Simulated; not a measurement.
# InSb: response to strain

InSb is deformed so: zz strain of -3 %. What stress and forces result, by LAPW, PAW and all-electron datasets made for the crystal?

Program: an electronic-structure code. Level of theory: DFT PBE, scalar-relativistic. These are calculated values, not measurements.

### Step 1. The structure to begin with

It takes space group Pmmn (No. 59, orthorhombic). Conventional cell: a = 5.357 Å, b = 5.712 Å, c = 3.063 Å, α = 90.00°, β = 90.00°, γ = 90.00°. Around In (site symmetry mm2) lie 4 Sb at 2.73 to 2.90 Å and 2 In at 3.06 Å. Sb (site symmetry mm2) is surrounded by 4 In at 2.73 to 2.90 Å and 2 Sb at 3.06 Å.

Coordinates:

```xyz
4
Lattice="5.3570 0.0000 0.0000 0.0000 5.7120 0.0000 0.0000 0.0000 3.0630" Properties=species:S:1:pos:R:3 pbc="T T T"
In    0.0000    0.0000    0.0000
In    2.6785    2.8560    0.0000
Sb    2.6785    0.0000    2.5576
Sb    0.0000    2.8560    0.5054
```

Atoms are numbered in the order of the input: In1, In2, Sb3, Sb4.

### Step 2. The deformed structure

Space group Pmmn before, Pmmn after.

### Step 3. All-electron LAPW

Contents of input.yaml:

```yaml
crystal:
  lattice:
    - [5.357, 0.0, 0.0]
    - [0.0, 5.712, 0.0]
    - [0.0, 0.0, 2.97111]
  atoms:
    - { symbol: In, position: [0.0, 0.0, 0.0] }
    - { symbol: In, position: [0.5, 0.5, 0.0] }
    - { symbol: Sb, position: [0.5, 0.0, 0.835] }
    - { symbol: Sb, position: [0.0, 0.5, 0.165] }
kpoints:
  mp_grid: { grid: [6, 6, 11] }
  band_path:
    path:
      - [0.0, 0.0, 0.0]
      - [0.5, 0.0, 0.0]
      - [0.5, 0.5, 0.0]
      - [0.0, 0.5, 0.0]
      - [0.0, 0.0, 0.0]
      - [0.0, 0.0, 0.5]
      - [0.5, 0.0, 0.5]
      - [0.5, 0.5, 0.5]
      - [0.0, 0.5, 0.5]
    npoints: 5
scf:
  occupations: { method: fermi_dirac, width: 0.08 }
hamiltonian:
  xc: pbe
  pseudopotentials: { kind: all_electron, lapw: { basis_error: 0.001 } }
output:
  forces: true
  stress: true
  eigenvalues: true
```

The run is started by

```
dft run input.yaml --threads 1 --pin off --max-ram 4096MiB --backend cpu --events-out ev --progress --plain --runs-dir out
```

Standard output, cut to the lines that bear on the results:

```text
LAPW: plane waves up to 8.485 Å⁻¹, error target 1.0e-3 eV per atom; small_component_spin mean_spin; In in spheres of 1.366 Å, 21 of its electrons in bands, Dirac shells []; Sb in spheres of 1.357 Å, 23 of its electrons in bands, Dirac shells []
[...]
Pseudopotentials: kind: all_electron
Pseudopotential: In, LAPW, valence charge 21, Koelling and Harmon's equation, gaussian nucleus
Pseudopotential: Sb, LAPW, valence charge 23, Koelling and Harmon's equation, gaussian nucleus
Functional definition: PBE
[...]
Crystal: 4 atoms, lattice volume = 90.914 Å³
Basis set: ecut = 274.2771810295356 eV, 925 PW (Γ), exchange–correlation at level 2
Bands: 53, of which v1, the nominal top of the filled ones, is band 44 counted from 1 (43 counted from 0)
Symmetry: 8 space group operations
Space group: Pmmn (ITA 59), of the structure as read, at distance tolerance 4.5e-5 Å
k-points: 96 of 396
[...]
SCF iter   1: F=—  HF=-672826.978545 eV  |F-HF|=—  |Δ(HF+E_count)|=         —  Δρ=1.49e-2  dr2=2.21e-1  ethr=2.50e-4  ⟨swp⟩=3.0  Hψ=33286  notcnv=0
[...]
SCF iter   9: F=-672826.863389 eV  HF=-672826.863389 eV  |F-HF|=5.33e-8  |Δ(HF+E_count)|=   1.31e-7  Δρ=8.69e-6  dr2=6.83e-8  ethr=3.78e-10  ⟨swp⟩=2.0  Hψ=14253  notcnv=0
[...]
NSCF: frozen V_eff on 41 k-points
SCF converged after 9 iterations
Free energy (F): -672826.863389 eV
[...]
E sigma→0 (E₀):  -672826.851574 eV
Entropy (-TS):   -0.023631 eV (-5.908 meV/atom)
Fermi energy:    17.087525 eV
[...]
--- Forces (eV/Å), atoms counted from 1 ---
  atom   1  In     0.00000000     0.00000000     0.24421193
  atom   2  In     0.00000000     0.00000000    -0.24421193
  atom   3  Sb     0.00000000     0.00000000    -0.68613003
  atom   4  Sb     0.00000000     0.00000000     0.68613003
[...]
--- Stress (GPa, compression-positive) ---
       32.096985       0.000000       0.000000
        0.000000      16.554643       0.000000
        0.000000       0.000000      14.812209
  P = ⅓ Tr σ = 21.1546 GPa (211.546 kbar)
--- Band table (eV; the first three rows and the last of 96) ---
[...]
```

Run time: 2.1 min. Hardware: 1 thread of Arm Neoverse V2, shared host; peak memory 0.97 GiB.

In short: pressure 21.15 GPa; no gap; largest force 0.686 eV/Å.

### Step 4. Frozen-core PAW

Contents of input.yaml:

```yaml
crystal:
  lattice:
    - [5.357, 0.0, 0.0]
    - [0.0, 5.712, 0.0]
    - [0.0, 0.0, 2.97111]
  atoms:
    - { symbol: In, position: [0.0, 0.0, 0.0] }
    - { symbol: In, position: [0.5, 0.5, 0.0] }
    - { symbol: Sb, position: [0.5, 0.0, 0.835] }
    - { symbol: Sb, position: [0.0, 0.5, 0.165] }
kpoints:
  mp_grid: { grid: [6, 6, 11] }
scf:
  occupations: { method: fermi_dirac, width: 0.08 }
hamiltonian:
  xc: pbe
  pseudopotentials: { kind: paw }
output:
  forces: true
  stress: true
  eigenvalues: true
  efg: { contact_densities: true }
```

The run is started by

```
dft run input.yaml --threads 1 --pin off --max-ram 4096MiB --backend cpu --events-out ev --progress --plain --runs-dir out
```

Standard output, cut to the lines that bear on the results:

```text
In, Sb: output.efg is read without spin–orbit coupling, which moves field gradients at and beside such atoms by some per cent and up to a factor of two; PAW files take it under magnetization.noncollinear and magnetization.spin_orbit
[...]
Pseudopotentials: kind: paw
Pseudopotential: In, paw, valence charge 13, recommended cutoff 420 eV (normal)
Pseudopotential: Sb, paw, valence charge 15, recommended cutoff 420 eV (normal)
[... 1 set-up line as earlier in the session ...]
[...]
Crystal: 4 atoms, lattice volume = 90.914 Å³
Basis set: ecut = 420 eV, 1747 PW (Γ), exchange–correlation on 72×80×40 points (8 copies of the dense FFT grid, shifted against one another)
Bands: 34, of which v1, the nominal top of the filled ones, is band 28 counted from 1 (27 counted from 0)
[... 2 set-up lines as earlier in the session ...]
k-points: 96 of 396
[...]
--- Stress (GPa, compression-positive) ---
       32.105272       0.000000       0.000000
        0.000000      16.539760       0.000000
        0.000000       0.000000      14.798976
  P = ⅓ Tr σ = 21.1480 GPa (211.480 kbar)
--- PAW observables at the nuclei: V_zz in 10²¹ V/m², potentials from the cell's mean, atoms counted from 1 ---
  atom   1  In V_zz =    -6.252369   η = 0.3980   by run symmetry: allowed
            electrostatic potential = -7943.708830 V   contact ρ = 1133051.134382 e/Å³
  atom   2  In V_zz =    -6.252369   η = 0.3980   by run symmetry: allowed
            electrostatic potential = -7943.708830 V   contact ρ = 1133051.134382 e/Å³
  atom   3  Sb V_zz =   +13.733151   η = 0.0796   by run symmetry: allowed
            electrostatic potential = -8414.436457 V   contact ρ = 1350098.577653 e/Å³
  atom   4  Sb V_zz =   +13.733151   η = 0.0796   by run symmetry: allowed
            electrostatic potential = -8414.436457 V   contact ρ = 1350098.577653 e/Å³
--- Band table (eV; the first three rows and the last of 96) ---
[...]
```

Wall time 16 s (1 thread of Arm Neoverse V2, shared host); peak memory 0.53 GiB.

In short: pressure 21.15 GPa; no gap; largest force 0.686 eV/Å; Vzz In1 -6.25 (η = 0.40), Sb3 13.73 (η = 0.08) (10²¹ V/m²).

### Step 5. Datasets made for this crystal

Edit input.yaml of step 4 so:

```diff
@@ -16,3 +16,3 @@
   xc: pbe
-  pseudopotentials: { kind: paw }
+  pseudopotentials: { kind: all_electron, datasets: crystal }
 output:
```

The run is started by

```
dft run input.yaml --threads 1 --pin off --max-ram 4096MiB --backend cpu --events-out ev --progress --plain --runs-dir out
```

Standard output, cut to the lines that bear on the results:

```text
[...]
band count auto-derived: 24 (N_el = 36.0; filled up to band 18; 22 by the electrons, moments and atoms)
In, Sb: output.efg is read without spin–orbit coupling, which moves field gradients at and beside such atoms by some per cent and up to a factor of two; PAW files take it under magnetization.noncollinear and magnetization.spin_orbit
[...]
[... 1 set-up line as earlier in the session ...]
Pseudopotential: In, paw, valence charge 21, recommended cutoff 240 eV (normal), Koelling and Harmon's equation, gaussian nucleus
Pseudopotential: Sb, paw, valence charge 15, recommended cutoff 240 eV (normal), Koelling and Harmon's equation, gaussian nucleus
[... 1 set-up line as earlier in the session ...]
[...]
Crystal: 4 atoms, lattice volume = 90.914 Å³
Basis set: ecut = 240 eV, 761 PW (Γ), exchange–correlation on 60×60×32 points (8 copies of the dense FFT grid, shifted against one another)
[...]
        0.000000      16.552983       0.000000
        0.000000       0.000000      14.809833
  P = ⅓ Tr σ = 21.1547 GPa (211.547 kbar)
  It holds what live shells' own plane waves past their cutoff add
--- PAW observables at the nuclei: V_zz in 10²¹ V/m², potentials from the cell's mean, atoms counted from 1 ---
  atom   1  In V_zz =    -6.199636   η = 0.4111   by run symmetry: allowed
            electrostatic potential = -7943.596175 V   contact ρ = 1132992.209124 e/Å³
  atom   2  In V_zz =    -6.199636   η = 0.4111   by run symmetry: allowed
            electrostatic potential = -7943.596175 V   contact ρ = 1132992.209124 e/Å³
  atom   3  Sb V_zz =   +13.759476   η = 0.0717   by run symmetry: allowed
            electrostatic potential = -8414.334858 V   contact ρ = 1349983.609887 e/Å³
  atom   4  Sb V_zz =   +13.759476   η = 0.0717   by run symmetry: allowed
            electrostatic potential = -8414.334858 V   contact ρ = 1349983.609887 e/Å³
--- Band table (eV; the first three rows and the last of 96) ---
[... band rows left out ...]
[...]
```

Wall time 27 s (1 thread of Arm Neoverse V2, shared host); peak memory 0.87 GiB.

Read from it: pressure 21.15 GPa; no gap; largest force 0.686 eV/Å; Vzz In1 -6.20 (η = 0.41), Sb3 13.76 (η = 0.07) (10²¹ V/m²).

### Step 6. Stress and forces compared

Stress (GPa, compression positive):

```
          method     xx     yy     zz    yz    xz    xy
            LAPW  32.10  16.55  14.81  0.00  0.00  0.00
             PAW  32.11  16.54  14.80  0.00  0.00  0.00
crystal datasets  32.10  16.55  14.81  0.00  0.00  0.00
```

Forces (eV/Å):

```
atom  LAPW x  LAPW y  LAPW z  PAW x  PAW y   PAW z  crystal datasets x  crystal datasets y  crystal datasets z
 In1   0.000   0.000   0.244  0.000  0.000   0.244               0.000               0.000               0.244
 In2   0.000   0.000  -0.244  0.000  0.000  -0.244               0.000               0.000              -0.244
 Sb3   0.000   0.000  -0.686  0.000  0.000  -0.686               0.000               0.000              -0.686
 Sb4   0.000   0.000   0.686  0.000  0.000   0.686               0.000               0.000               0.686
```

| method | pressure (GPa) | largest force (eV/Å) | Vzz In1 (10²¹ V/m²) | Vzz Sb3 (10²¹ V/m²) | SCF cycles, all passes |
| --- | --- | --- | --- | --- | --- |
| LAPW | 21.15 | 0.686 | – | – | 9 |
| PAW | 21.15 | 0.686 | -6.25 | 13.73 | 6 |
| crystal datasets | 21.15 | 0.686 | -6.20 | 13.76 | 8 |

### Step 7. What came out

| quantity | value |
| --- | --- |
| pressure | LAPW 21.15, PAW 21.15, crystal datasets 21.15 GPa |
| largest shear or deviatoric stress (LAPW) | 10.94 GPa |

What this shows: The largest part of the stress beyond the pressure is 10.94 GPa in size, in the xx component; the atoms are carried along and not relaxed. No run of the undeformed cell stands beside it, so the pressure holds what the given cell had before the change. PAW: stress within 0.01 GPa of LAPW, forces within 1 meV/Å. Crystal datasets: stress within 0.01 GPa of LAPW, forces within 1 meV/Å. Spin-orbit coupling is left out, though the cell holds Sb; in elements this heavy it can shift bands and gaps by tenths of an eV.
